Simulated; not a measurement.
# Tb3Si: from a guess to a relaxed structure, part 2 of 3

The task: take a trial cell of Tb3Si to zero force and stress.

DFT PBE, scalar-relativistic, plane waves, PAW; 4f electrons in the core of a trivalent norm-conserving potential. The steps go on from the part before.

## Step 3: A loose first relaxation

Contents of input.yaml:

```yaml
crystal:
  lattice:
    - [2.85382115, 0.0, 0.0]
    - [0.0, 2.85382115, 0.0]
    - [0.0, 0.0, 11.54140107]
  atoms:
    - { symbol: Tb, position: [0.0, 0.0, 0.213634] }
    - { symbol: Tb, position: [0.0, 0.0, 0.5] }
    - { symbol: Tb, position: [0.0, 0.0, 0.786366] }
    - { symbol: Si, position: [0.0, 0.0, 0.0] }
basis:
  ecutwfc: 690
kpoints:
  mp_grid: { grid: [6, 6, 2] }
hamiltonian:
  xc: pbe
  pseudopotentials:
    kind: paw
    paw: { Tb: "pseudopotentials/pbe/nc/lanthanide_3plus/Tb.nc.paw" }
scf:
  occupations: { method: gaussian, width: 0.1 }
  lower_state_search: "off"
output:
  forces: true
  stress: true
  eigenvalues: true
relax:
  adjacent_minimum: "off"
  f_tol: 0.04
  max_steps: 70
  cell: { stress_tol: 0.4 }
```

Launch:

```sh
$ dft run input.yaml --threads 1 --pin off --max-ram 2560MiB --backend cpu --events-out ev --progress --plain --runs-dir out
```

What it wrote:

```text
Warning: RAYON_NUM_THREADS=1 ignored (pool sized by the plan → 1); use --threads N
Tb: read from a norm-conserving record beside PAW files; such a site has no one-centre terms, and under a hybrid no exact exchange with its core (scaled_semilocal), whatever hamiltonian.pseudopotentials.frozen_core_exchange says
Engine: dft, aarch64-unknown-linux-gnu
Pseudopotentials: kind: paw
Pseudopotential: Tb, nc, valence charge 11, recommended cutoff 680.284656 eV (normal), <dir>
Pseudopotential: Si, paw, valence charge 4, recommended cutoff 420 eV (normal), Si.paw
Functional definition: PBE
  parameter kappa = 0.804
  parameter beta = 0.06672455060314922
  exchange = pbe_x(kappa = kappa, mu = beta*pi^2/3)
  correlation = pbe_c(beta = beta)
Crystal: 4 atoms, lattice volume = 93.997 Å³
Basis set: ecut = 690 eV, 3873 PW (Γ), exchange–correlation on 50×50×200 points (8 copies of the dense FFT grid, shifted against one another)
Bands: 23, of which v1, the nominal top of the filled ones, is band 19 counted from 1 (18 counted from 0)
Symmetry: 16 space group operations
Space group: P4/mmm (ITA 123), of the structure as read, at distance tolerance 4.5e-5 Å
k-points: 20 of 72
Non-local potential: Tb, projectors of the file, l = 0: 2, l = 1: 2, l = 2: 2, l = 3: 1
Non-local potential: Si, projectors of the file, l = 0: 2, l = 1: 2, l = 2: 2
PAW form: soft (Blöchl's): semilocal exchange-correlation on the pseudo side does not see the compensation charge
PAW one-centre angular grid: Si, 110 points (default); XC on 64 Gauss nodes
Initial density: superposition of atomic densities (chi_scale 0.1, normalization cell)
Initial wavefunctions: pseudopotential atomic-orbital guess
Functional: x = pbe(κ = 0.804, μ = 0.2195149727645171), c = pbe(β = 0.06672455060314922)
SCF iter   1: F=—  HF=-4113.120259 eV  |F-HF|=—  |Δ(HF+E_count)|=         —  Δρ=2.94e-2  dr2=2.28e0  ethr=3.10e-3  ⟨swp⟩=6.8  Hψ=2204  notcnv=0
preconditioner: auto → Kerker (q_TF=auto, 2.336 Å⁻¹)  [metal: Δε(μ)=0.012 eV  Ē_g=3.579 eV  σ=0.100 eV  W_gap=0.07  n_scr=20 (ndim 8)  ℏωp=13.8 eV  f_vac=0.000  D(μ)=4.30/eV (n_scr^D=38)]
SCF iter   2: F=—  HF=-4112.894892 eV  |F-HF|=—  |Δ(HF+E_count)|=   2.25e-1  Δρ=1.59e-2  dr2=3.54e-1  ethr=3.10e-3  ⟨swp⟩=1.1  Hψ=623  notcnv=0  defer=2
SCF iter   3: F=—  HF=-4112.816483 eV  |F-HF|=—  |Δ(HF+E_count)|=   7.84e-2  Δρ=3.56e-3  dr2=1.91e-2  ethr=9.57e-4  ⟨swp⟩=2.6  Hψ=710  notcnv=0  defer=4
SCF iter   4: F=—  HF=-4112.813310 eV  |F-HF|=—  |Δ(HF+E_count)|=   3.17e-3  Δρ=7.69e-4  dr2=1.57e-3  ethr=5.17e-5  ⟨swp⟩=3.0  Hψ=775  notcnv=0  defer=4
SCF iter   5: F=—  HF=-4112.813303 eV  |F-HF|=—  |Δ(HF+E_count)|=   7.41e-6  Δρ=1.85e-4  dr2=4.63e-5  ethr=4.24e-6  ⟨swp⟩=2.0  Hψ=566  notcnv=0  defer=4
SCF iter   6: F=—  HF=-4112.813292 eV  |F-HF|=—  |Δ(HF+E_count)|=   1.04e-5  Δρ=4.46e-5  dr2=6.97e-6  ethr=1.25e-7  ⟨swp⟩=2.6  Hψ=860  notcnv=0  defer=5
SCF iter   7: F=—  HF=-4112.813292 eV  |F-HF|=—  |Δ(HF+E_count)|=   1.70e-7  Δρ=8.58e-6  dr2=2.88e-7  ethr=1.88e-8  ⟨swp⟩=1.9  Hψ=498  notcnv=0  defer=5
SCF iter   8: F=-4112.813292 eV  HF=-4112.813292 eV  |F-HF|=3.24e-9  |Δ(HF+E_count)|=   9.09e-9  Δρ=1.93e-6  dr2=6.55e-9  ethr=2.70e-10  ⟨swp⟩=9.2  Hψ=2211  notcnv=0
SCF 1 converged in 8 iterations: F = -4112.813292 eV  dr2 = 6.55e-9
relax step   1: F+E_penalty+E_count = -4112.81329201 eV  Δ(F+E_penalty+E_count) = +0.000e0 eV  max|allowed force component| = 2.894e0 eV/Å  Δτ_max = 0.0000 Å  P = +16.286 GPa  Ω = 93.997 Å³  (8 SCF iters, dr2 threshold 1.00e-7 eV, accepted)
Crystal: 4 atoms, lattice volume = 107.385 Å³
Basis set: ecut = 690 eV, 4483 PW (Γ), exchange–correlation on 50×50×200 points (8 copies of the dense FFT grid, shifted against one another)
Initial density: handed on by an earlier stage of this run
Initial wavefunctions: those handed on with the density
SCF iter   1: F=—  HF=-4114.316838 eV  |F-HF|=—  |Δ(HF+E_count)|=         —  Δρ=1.80e-2  dr2=4.26e0  ethr=3.10e-3  ⟨swp⟩=9.7  Hψ=2698  notcnv=0
preconditioner: auto → Kerker (q_TF=auto, 2.284 Å⁻¹)  [metal: Δε(μ)=0.054 eV  Ē_g=3.210 eV  σ=0.100 eV  W_gap=0.29  n_scr=20 (ndim 8)  ℏωp=12.9 eV  f_vac=0.000  D(μ)=3.63/eV (n_scr^D=28)]
SCF iter   2: F=—  HF=-4114.139284 eV  |F-HF|=—  |Δ(HF+E_count)|=   1.78e-1  Δρ=7.89e-3  dr2=4.12e-1  ethr=3.10e-3  ⟨swp⟩=1.2  Hψ=627  notcnv=0
SCF iter   3: F=—  HF=-4114.104981 eV  |F-HF|=—  |Δ(HF+E_count)|=   3.43e-2  Δρ=2.92e-3  dr2=4.56e-2  ethr=1.11e-3  ⟨swp⟩=1.9  Hψ=520  notcnv=0  defer=3
SCF iter   4: F=—  HF=-4114.098319 eV  |F-HF|=—  |Δ(HF+E_count)|=   6.66e-3  Δρ=6.90e-4  dr2=8.16e-4  ethr=1.23e-4  ⟨swp⟩=2.0  Hψ=569  notcnv=0  defer=3
SCF iter   5: F=—  HF=-4114.098342 eV  |F-HF|=—  |Δ(HF+E_count)|=   2.30e-5  Δρ=1.76e-4  dr2=2.42e-4  ethr=2.20e-6  ⟨swp⟩=2.5  Hψ=749  notcnv=0  defer=3
SCF iter   6: F=—  HF=-4114.098334 eV  |F-HF|=—  |Δ(HF+E_count)|=   8.34e-6  Δρ=5.37e-5  dr2=7.74e-6  ethr=6.55e-7  ⟨swp⟩=1.4  Hψ=469  notcnv=0  defer=3
SCF iter   7: F=-4114.098333 eV  HF=-4114.098333 eV  |F-HF|=2.01e-7  |Δ(HF+E_count)|=   6.08e-7  Δρ=1.11e-5  dr2=3.78e-7  ethr=1.08e-9  ⟨swp⟩=8.1  Hψ=2794  notcnv=0
SCF 2 converged in 7 iterations: F = -4114.098333 eV  dr2 = 3.78e-7
relax step   2: F+E_penalty+E_count = -4114.09833302 eV  Δ(F+E_penalty+E_count) = -1.285e0 eV  max|allowed force component| = 3.863e-2 eV/Å  Δτ_max = 0.1923 Å  P = +4.395 GPa  Ω = 107.385 Å³  energy of the carried Pulay correction = -6.622e-4 eV  (7 SCF iters, dr2 threshold 4.00e-7 eV, accepted)
Crystal: 4 atoms, lattice volume = 117.950 Å³
Basis set: ecut = 690 eV, 4869 PW (Γ), exchange–correlation on 50×50×200 points (8 copies of the dense FFT grid, shifted against one another)
iter 1 solved again at ethr=1.48e-3 eV; its pass at ethr=3.10e-3 eV (dr2=5.46e-1 eV) is discarded
SCF iter   1: F=—  HF=-4114.312543 eV  |F-HF|=—  |Δ(HF+E_count)|=         —  Δρ=5.87e-3  dr2=5.48e-1  ethr=1.48e-3  ⟨swp⟩=1.0  Hψ=3236  notcnv=0
preconditioner: auto → Kerker (q_TF=auto, 2.249 Å⁻¹)  [metal: Δε(μ)=0.017 eV  Ē_g=3.151 eV  σ=0.100 eV  W_gap=0.10  n_scr=20 (ndim 8)  ℏωp=12.3 eV  f_vac=0.000  D(μ)=3.83/eV (n_scr^D=28)]
SCF iter   2: F=—  HF=-4114.282972 eV  |F-HF|=—  |Δ(HF+E_count)|=   2.96e-2  Δρ=3.15e-3  dr2=1.55e-1  ethr=1.48e-3  ⟨swp⟩=1.1  Hψ=463  notcnv=0
SCF iter   3: F=—  HF=-4114.270226 eV  |F-HF|=—  |Δ(HF+E_count)|=   1.27e-2  Δρ=8.53e-4  dr2=3.16e-3  ethr=4.20e-4  ⟨swp⟩=1.8  Hψ=512  notcnv=0
SCF iter   4: F=—  HF=-4114.270005 eV  |F-HF|=—  |Δ(HF+E_count)|=   2.21e-4  Δρ=3.20e-4  dr2=6.68e-4  ethr=8.55e-6  ⟨swp⟩=2.2  Hψ=667  notcnv=0
SCF iter   5: F=—  HF=-4114.269939 eV  |F-HF|=—  |Δ(HF+E_count)|=   6.68e-5  Δρ=9.86e-5  dr2=7.66e-5  ethr=1.80e-6  ⟨swp⟩=2.0  Hψ=540  notcnv=0
SCF iter   6: F=—  HF=-4114.269940 eV  |F-HF|=—  |Δ(HF+E_count)|=   1.25e-6  Δρ=3.15e-5  dr2=9.98e-6  ethr=2.07e-7  ⟨swp⟩=1.9  Hψ=525  notcnv=0
SCF iter   7: F=-4114.269940 eV  HF=-4114.269940 eV  |F-HF|=1.28e-7  |Δ(HF+E_count)|=   1.16e-7  Δρ=8.61e-6  dr2=2.38e-7  ethr=1.08e-9  ⟨swp⟩=7.2  Hψ=2378  notcnv=0
SCF 3 converged in 7 iterations: F = -4114.269940 eV  dr2 = 2.38e-7
relax step   3: F+E_penalty+E_count = -4114.26993951 eV  Δ(F+E_penalty+E_count) = -1.716e-1 eV  max|allowed force component| = 2.718e-2 eV/Å  Δτ_max = 0.0256 Å  P = +0.567 GPa  Ω = 117.950 Å³  energy of the carried Pulay correction = -1.126e-3 eV  (7 SCF iters, dr2 threshold 4.00e-7 eV, accepted)
Crystal: 4 atoms, lattice volume = 119.793 Å³
Basis set: ecut = 690 eV, 4933 PW (Γ), exchange–correlation on 50×50×200 points (8 copies of the dense FFT grid, shifted against one another)
iter 1 solved again at ethr=1.49e-5 eV; its pass at ethr=3.10e-3 eV (dr2=5.51e-3 eV) is discarded
SCF iter   1: F=—  HF=-4114.277397 eV  |F-HF|=—  |Δ(HF+E_count)|=         —  Δρ=1.13e-3  dr2=5.62e-3  ethr=1.49e-5  ⟨swp⟩=2.4  Hψ=2965  notcnv=0
preconditioner: auto → Kerker (q_TF=auto, 2.243 Å⁻¹)  [metal: Δε(μ)=0.018 eV  Ē_g=3.046 eV  σ=0.100 eV  W_gap=0.10  n_scr=20 (ndim 8)  ℏωp=12.2 eV  f_vac=0.000  D(μ)=4.46/eV (n_scr^D=38)]
SCF iter   2: F=—  HF=-4114.276736 eV  |F-HF|=—  |Δ(HF+E_count)|=   6.61e-4  Δρ=6.42e-4  dr2=1.65e-3  ethr=1.49e-5  ⟨swp⟩=1.1  Hψ=461  notcnv=0
SCF iter   3: F=—  HF=-4114.276437 eV  |F-HF|=—  |Δ(HF+E_count)|=   2.99e-4  Δρ=1.12e-4  dr2=2.57e-5  ethr=4.47e-6  ⟨swp⟩=1.7  Hψ=499  notcnv=0
SCF iter   4: F=—  HF=-4114.276436 eV  |F-HF|=—  |Δ(HF+E_count)|=   1.17e-6  Δρ=2.86e-5  dr2=3.46e-6  ethr=6.94e-8  ⟨swp⟩=3.5  Hψ=825  notcnv=0
SCF iter   5: F=-4114.276436 eV  HF=-4114.276436 eV  |F-HF|=5.53e-8  |Δ(HF+E_count)|=   8.05e-9  Δρ=7.11e-6  dr2=1.46e-7  ethr=1.08e-9  ⟨swp⟩=5.8  Hψ=2220  notcnv=0
SCF 4 converged in 5 iterations: F = -4114.276436 eV  dr2 = 1.46e-7
relax step   4: F+E_penalty+E_count = -4114.27643603 eV  Δ(F+E_penalty+E_count) = -6.497e-3 eV  max|allowed force component| = 1.011e-2 eV/Å  Δτ_max = 0.0050 Å  P = +0.015 GPa  Ω = 119.793 Å³  energy of the carried Pulay correction = -1.202e-3 eV  (5 SCF iters, dr2 threshold 4.00e-7 eV, accepted)
Basis set: ecut = 690 eV, 4933 PW (Γ), exchange–correlation on 54×54×216 points (8 copies of the dense FFT grid, shifted against one another)
Initial wavefunctions: pseudopotential atomic-orbital guess (no wavefunctions were taken with the density)
iter 1 solved again at ethr=2.14e-7 eV; its pass at ethr=3.10e-3 eV (dr2=7.93e-5 eV) is discarded
SCF iter   1: F=—  HF=-4114.297331 eV  |F-HF|=—  |Δ(HF+E_count)|=         —  Δρ=6.22e-4  dr2=3.75e-5  ethr=2.14e-7  ⟨swp⟩=4.3  Hψ=3561  notcnv=0
preconditioner: auto → Kerker (q_TF=auto, 2.243 Å⁻¹)  [metal: Δε(μ)=0.063 eV  Ē_g=3.034 eV  σ=0.100 eV  W_gap=0.32  n_scr=20 (ndim 8)  ℏωp=12.2 eV  f_vac=0.000  D(μ)=4.58/eV (n_scr^D=38)]
SCF iter   2: F=—  HF=-4114.297408 eV  |F-HF|=—  |Δ(HF+E_count)|=   7.72e-5  Δρ=3.23e-4  dr2=9.74e-6  ethr=1.01e-7  ⟨swp⟩=2.4  Hψ=762  notcnv=0
SCF iter   3: F=—  HF=-4114.297439 eV  |F-HF|=—  |Δ(HF+E_count)|=   3.04e-5  Δρ=8.01e-6  dr2=3.38e-8  ethr=2.63e-8  ⟨swp⟩=2.1  Hψ=814  notcnv=0
SCF iter   4: F=—  HF=-4114.297604 eV  |F-HF|=—  |Δ(HF+E_count)|=   1.66e-4  Δρ=1.76e-6  dr2=1.33e-8  ethr=6.92e-12  ⟨swp⟩=8.7  Hψ=2225  notcnv=0
SCF iter   5: F=—  HF=-4114.297604 eV  |F-HF|=—  |Δ(HF+E_count)|=  2.18e-11  Δρ=1.05e-6  dr2=4.84e-9  ethr=3.61e-11  ⟨swp⟩=1.1  Hψ=461  notcnv=0
SCF iter   6: F=-4114.297604 eV  HF=-4114.297604 eV  |F-HF|=7.62e-10  |Δ(HF+E_count)|=  1.84e-10  Δρ=3.44e-7  dr2=8.89e-10  ethr=6.92e-12  ⟨swp⟩=4.7  Hψ=1501  notcnv=0
SCF 5 converged in 6 iterations: F = -4114.297604 eV  dr2 = 8.89e-10
relax step   5: F+E_penalty+E_count = -4114.29760449 eV  Δ(F+E_penalty+E_count) = -2.117e-2 eV  max|allowed force component| = 1.006e-2 eV/Å  Δτ_max = 0.0000 Å  P = +0.361 GPa  Ω = 119.793 Å³  stress off target by 4.80e-1 GPa  SCF on the basis re-selected at this cell (its energy is not comparable with the rows above)  (6 SCF iters)
basis re-selected at this cell: Δ(F+E_penalty+E_count) = -2.117e-2 eV, ΔP = +0.346 GPa vs the last step (what re-selecting the basis moved, of the pressure what is left beyond the Pulay correction that the steps carried, after the strain that the cell walked since its last selection, with what the two solves' SCF thresholds leave and, on support functions, any second-order correction that the steps lacked; it is no measure of the basis error at this ecutwfc). The dense FFT grid was sized anew with the basis: this SCF ran on 27×27×108 points, the steps before it on 25×25×100, so part of this shift can come from that change (see relax.cell in the input reference). This SCF's stress stands 4.80e-1 GPa from its target on what of the cell is left free (relax.cell.stress_tol is 4.00e-1 GPa) and its largest allowed force component is 1.01e-2 eV/Å (relax.f_tol is 4.00e-2 eV/Å): not within both, so this SCF does not close the relaxation
Crystal: 4 atoms, lattice volume = 121.070 Å³
Basis set: ecut = 690 eV, 5021 PW (Γ), exchange–correlation on 54×54×216 points (8 copies of the dense FFT grid, shifted against one another)
iter 1 solved again at ethr=1.28e-5 eV; its pass at ethr=3.10e-3 eV (dr2=4.73e-3 eV) is discarded
SCF iter   1: F=—  HF=-4114.299785 eV  |F-HF|=—  |Δ(HF+E_count)|=         —  Δρ=5.74e-4  dr2=4.81e-3  ethr=1.28e-5  ⟨swp⟩=2.0  Hψ=2805  notcnv=0
preconditioner: auto → Kerker (q_TF=auto, 2.239 Å⁻¹)  [metal: Δε(μ)=0.067 eV  Ē_g=3.023 eV  σ=0.100 eV  W_gap=0.33  n_scr=20 (ndim 8)  ℏωp=12.2 eV  f_vac=0.000  D(μ)=4.39/eV (n_scr^D=36)]
SCF iter   2: F=—  HF=-4114.299521 eV  |F-HF|=—  |Δ(HF+E_count)|=   2.63e-4  Δρ=3.02e-4  dr2=1.14e-3  ethr=1.28e-5  ⟨swp⟩=1.2  Hψ=465  notcnv=0
SCF iter   3: F=—  HF=-4114.299420 eV  |F-HF|=—  |Δ(HF+E_count)|=   1.01e-4  Δρ=7.83e-5  dr2=7.59e-5  ethr=3.08e-6  ⟨swp⟩=1.6  Hψ=505  notcnv=0
SCF iter   4: F=—  HF=-4114.299584 eV  |F-HF|=—  |Δ(HF+E_count)|=   1.63e-4  Δρ=3.64e-5  dr2=5.35e-6  ethr=2.05e-7  ⟨swp⟩=1.9  Hψ=499  notcnv=0
SCF iter   5: F=—  HF=-4114.299583 eV  |F-HF|=—  |Δ(HF+E_count)|=   4.45e-7  Δρ=9.83e-6  dr2=5.07e-7  ethr=1.45e-8  ⟨swp⟩=2.5  Hψ=581  notcnv=0
SCF iter   6: F=-4114.299583 eV  HF=-4114.299583 eV  |F-HF|=1.34e-9  |Δ(HF+E_count)|=   1.74e-8  Δρ=2.30e-6  dr2=1.21e-8  ethr=1.08e-9  ⟨swp⟩=7.3  Hψ=2059  notcnv=0
SCF 6 converged in 6 iterations: F = -4114.299583 eV  dr2 = 1.21e-8
relax step   6: F+E_penalty+E_count = -4114.29958318 eV  Δ(F+E_penalty+E_count) = -1.979e-3 eV  max|allowed force component| = 6.482e-3 eV/Å  Δτ_max = 0.0028 Å  P = +0.049 GPa  Ω = 121.070 Å³  energy of the carried Pulay correction = -5.323e-5 eV  (6 SCF iters, dr2 threshold 4.00e-7 eV, accepted)
iter 1 solved again at ethr=1.95e-7 eV; its pass at ethr=3.10e-3 eV (dr2=7.20e-5 eV) is discarded
SCF iter   1: F=—  HF=-4114.299479 eV  |F-HF|=—  |Δ(HF+E_count)|=         —  Δρ=7.47e-6  dr2=1.60e-8  ethr=1.95e-7  ⟨swp⟩=4.3  Hψ=3579  notcnv=0
eigensolver tolerance schedule: the retry pair's looser diagonalisation over-reported the residual by 4490.93 of it (diagonalisation noise at 0.39 of the residual, at the tolerance the schedule requests for it); recorded, not acted on — ethr = c·dr2/N_el stays at c = 1.0e-1
preconditioner: auto → Kerker (q_TF=auto, 2.239 Å⁻¹)  [metal: Δε(μ)=0.066 eV  Ē_g=3.016 eV  σ=0.100 eV  W_gap=0.33  n_scr=20 (ndim 8)  ℏωp=12.2 eV  f_vac=0.000  D(μ)=4.49/eV (n_scr^D=38)]
SCF iter   2: F=—  HF=-4114.299644 eV  |F-HF|=—  |Δ(HF+E_count)|=   1.65e-4  Δρ=3.89e-6  dr2=8.74e-9  ethr=4.33e-11  ⟨swp⟩=4.1  Hψ=1052  notcnv=0
SCF iter   3: F=-4114.299644 eV  HF=-4114.299644 eV  |F-HF|=4.91e-11  |Δ(HF+E_count)|=   7.67e-9  Δρ=1.27e-6  dr2=2.31e-9  ethr=6.92e-12  ⟨swp⟩=6.3  Hψ=2058  notcnv=0
SCF 7 converged in 3 iterations: F = -4114.299644 eV  dr2 = 2.31e-9
relax step   7: F+E_penalty+E_count = -4114.29964391 eV  Δ(F+E_penalty+E_count) = -6.072e-5 eV  max|allowed force component| = 6.469e-3 eV/Å  Δτ_max = 0.0000 Å  P = +0.050 GPa  Ω = 121.070 Å³  stress off target by 5.24e-2 GPa  SCF on the basis re-selected at this cell (its energy is not comparable with the rows above)  (3 SCF iters)
basis re-selected at this cell: Δ(F+E_penalty+E_count) = -6.072e-5 eV, ΔP = +0.001 GPa vs the last step (what re-selecting the basis moved, of the pressure what is left beyond the Pulay correction that the steps carried, after the strain that the cell walked since its last selection, with what the two solves' SCF thresholds leave and, on support functions, any second-order correction that the steps lacked; it is no measure of the basis error at this ecutwfc). This SCF's stress stands 5.24e-2 GPa from its target on what of the cell is left free (relax.cell.stress_tol is 4.00e-1 GPa) and its largest allowed force component is 6.47e-3 eV/Å (relax.f_tol is 4.00e-2 eV/Å): within both
SCF converged after 3 iterations
Free energy (F): -4114.299644 eV
Harris-Foulkes:  -4114.299644 eV  (|F-HF|=4.91e-11)
Internal energy: -4114.277207 eV  (E = F + TS)
E sigma→0 (E₀):  -4114.288426 eV
Entropy (-TS):   -0.022437 eV (-5.609 meV/atom)
Fermi energy:    8.948530 eV
--- Per-component energies (eV) ---
  E_band       = -379.977938
  E_kinetic    = 882.919232
  E_local      = -2019.410087  (includes V_loc(G=0)·N_el)
  E_nonlocal   = 120.754178
  E_hartree    = 637.159205
  E_xc         = -933.695262
  E_vxc        = -636.806056  (∫ρ·V_xc dr)
  E_paw        = -512.016162  (= ΣΔE_a)
  E_vpaw       = -1.754248  (= ΣTr[D̂ρ^β])
  E_aug_tail   = 0.000001  (compensation charges beyond the density's cutoff)
  E_ewald      = -2289.988314
  E_smearing   = -0.022437  (= −TS)
  E_closure    = -0.000000  (closes the sum)
  Σ components = -4114.299644   (vs F -4114.299644, Δ=0.00e0)
--- Forces (eV/Å), atoms counted from 1 ---
  atom   1  Tb    -0.00000000     0.00000000    -0.00646858
  atom   2  Tb     0.00000000     0.00000000     0.00000000
  atom   3  Tb     0.00000000    -0.00000000     0.00646858
  atom   4  Si     0.00000000     0.00000000     0.00000000
  max |Σ_I F_I| component: 8.14e-31 eV/Å
--- Stress (GPa, compression-positive) ---
        0.052427      -0.000000      -0.000000
       -0.000000       0.052427       0.000000
       -0.000000       0.000000       0.044382
  P = ⅓ Tr σ = 0.0497 GPa (0.497 kbar)
--- Band table (eV; the first three rows and the last of 20) ---
  k-point 0: bands = ["-37.2081", "-36.9404", "-36.9391", "-14.1665", "-13.7046", "-13.5404", "-13.3827", "-13.3827", "-13.1767", "-13.1767", "-13.1742", "-13.1742", "0.5785", "4.8437", "5.1106", "6.7074", "7.4683", "8.2032", "8.4805", "8.4968", "8.6580", "9.2412", "12.5342"]
  k-point 1: bands = ["-37.2081", "-36.9404", "-36.9390", "-14.1680", "-13.6977", "-13.5459", "-13.3827", "-13.3827", "-13.1767", "-13.1767", "-13.1742", "-13.1742", "0.5869", "4.4692", "5.9726", "6.0874", "7.5281", "8.2080", "8.4808", "8.6695", "8.7100", "9.1053", "12.2988"]
  k-point 2: bands = ["-37.1850", "-36.9170", "-36.9158", "-14.1289", "-13.6873", "-13.6646", "-13.5103", "-13.4777", "-13.4750", "-13.3571", "-13.1509", "-13.1485", "0.9272", "5.4391", "5.6444", "7.3680", "7.7272", "8.5291", "8.7816", "8.9156", "9.2895", "9.3056", "10.5282"]
  k-point 19: bands = ["-37.0246", "-36.7546", "-36.7534", "-14.3379", "-14.3379", "-14.1370", "-14.1370", "-14.1310", "-14.1310", "-13.8750", "-13.4259", "-13.3023", "4.7778", "6.8679", "7.2342", "7.4806", "7.4806", "7.6745", "8.8721", "9.0940", "9.0940", "9.6511", "9.6511"]
--- Relaxed structure (5 steps of the walk, 5 accepted, 2 SCFs on fresh bases) ---
  F+E_penalty+E_count = -4114.29964391 eV   max|allowed force component| = 6.469e-3 eV/Å   (the final SCF, on the basis selected at the relaxed cell)
  cell:  # Å, volume = 121.0702 Å³
    - [3.150250799208619, -1.9945602952895435e-33, -7.435707329953403e-35]
    - [-1.9945602952895435e-33, 3.150250799208619, -2.4176488405235933e-34]
    - [-3.007142915530325e-34, -9.777436443381623e-34, 12.19963484138108]
  atoms:
    - { symbol: Tb, position: [1.4345855262714837e-32, -2.975579317694876e-34, 0.2282679236246836] }
    - { symbol: Tb, position: [-9.019790711066417e-33, 1.1291384374322549e-33, 0.49999999999999994] }
    - { symbol: Tb, position: [1.4776078558083876e-32, -2.9755793176948766e-34, 0.7717320763753163] }
    - { symbol: Si, position: [-2.0102143109732297e-32, -5.340225738932798e-34, 1.8788051223758477e-20] }
```

Wall time 79 s (1 thread of Arm Neoverse N1, shared host); peak memory 0.42 GiB.

The steps of the relaxation:

| step | energy from step 1 (eV/cell) | largest force component (eV/Å) | pressure (GPa) | volume (Å³) |
| --- | --- | --- | --- | --- |
| 1 | 0.0000 | 2.8942 | 16.29 | 94.00 |
| 2 | -1.2850 | 0.0386 | 4.40 | 107.39 |
| 3 | -1.4566 | 0.0272 | 0.57 | 117.95 |
| 4 | -1.4631 | 0.0101 | 0.01 | 119.79 |
| 5 | -1.4843 | 0.0101 | 0.36 | 119.79 |
| 6 | -1.4863 | 0.0065 | 0.05 | 121.07 |
| 7 | -1.4864 | 0.0065 | 0.05 | 121.07 |

Step 1 is the start. Steps 5, 7 each repeat the geometry before them on a plane-wave basis chosen anew, so the energy can jump there without any move.

|  | before | after | change |
| --- | --- | --- | --- |
| a (Å) | 2.854 | 3.150 | +10.4 % |
| b (Å) | 2.854 | 3.150 | +10.4 % |
| c (Å) | 11.541 | 12.200 | +5.7 % |
| volume (Å³/atom) | 23.50 | 30.27 | +28.8 % |
| shortest distance (Å) | 2.466 | 2.785 | +12.9 % |
| space group (0.01 Å) | P4/mmm | P4/mmm | same |

Forces and stress were held to the start's 16 operations: a distortion of lower symmetry was not tested.

(Continued in part 3 of 3.)
